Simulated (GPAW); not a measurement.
The system is Si.

```
Si
1.0
     2.62054    0.00000    0.00000
    -1.31027    2.26946    0.00000
     0.00000    0.00000    2.46635
Si
1
Direct
  0.00000 0.00000 0.00000
```

This isn't the form of Si at room conditions, which is diamond.

| Quantity | Value |
| --- | --- |
| Program | GPAW 26.7.0 |
| Task | relaxation of cell and atoms |
| Functional | LDA |
| Potentials or basis | the program's PAW data sets (release 1.2.1) made for this functional |
| Cutoff | 600 eV |
| Basis | pw |
| k mesh | 12 × 12 × 11 |
| Occupations | fermi-dirac, width 0.05 eV |
| Spin | no spin polarisation |

At the start: pressure -0.5 GPa; volume 14.67 Å³/atom.

Where does the relaxation end?

Over 9 steps the energy falls by 2.0 meV/atom and the volume is 14.58 Å³/atom (-0.6 %); space group P6/mmm (No. 191, to 0.05 Å).

The path:
```csv
step,energy change (eV),largest force (eV/Å),pressure (GPa),volume (Å³)
1,0.0000,0.0000,-0.53,14.67
2,-0.0010,0.0000,-0.41,14.65
3,-0.0020,0.0000,-0.18,14.61
4,-0.0017,0.0000,0.16,14.56
5,-0.0018,0.0000,0.15,14.56
6,-0.0019,0.0000,0.13,14.56
7,-0.0020,0.0000,0.10,14.57
8,-0.0020,0.0000,0.07,14.57
9,-0.0020,0.0000,0.03,14.58
```

Final structure:
```
CELL_PARAMETERS angstrom
2.60537 0.00000 0.00000
-1.30268 2.25631 0.00000
0.00000 0.00000 2.48038
ATOMIC_POSITIONS crystal
Si 0.00000 0.00000 0.00000
```

Caveat: the real-space grid changes only in steps as the cell moves.

The LDA cell relaxation behind this needed 38 s of wall time on one thread of Arm Neoverse V2. The host was shared with other jobs.
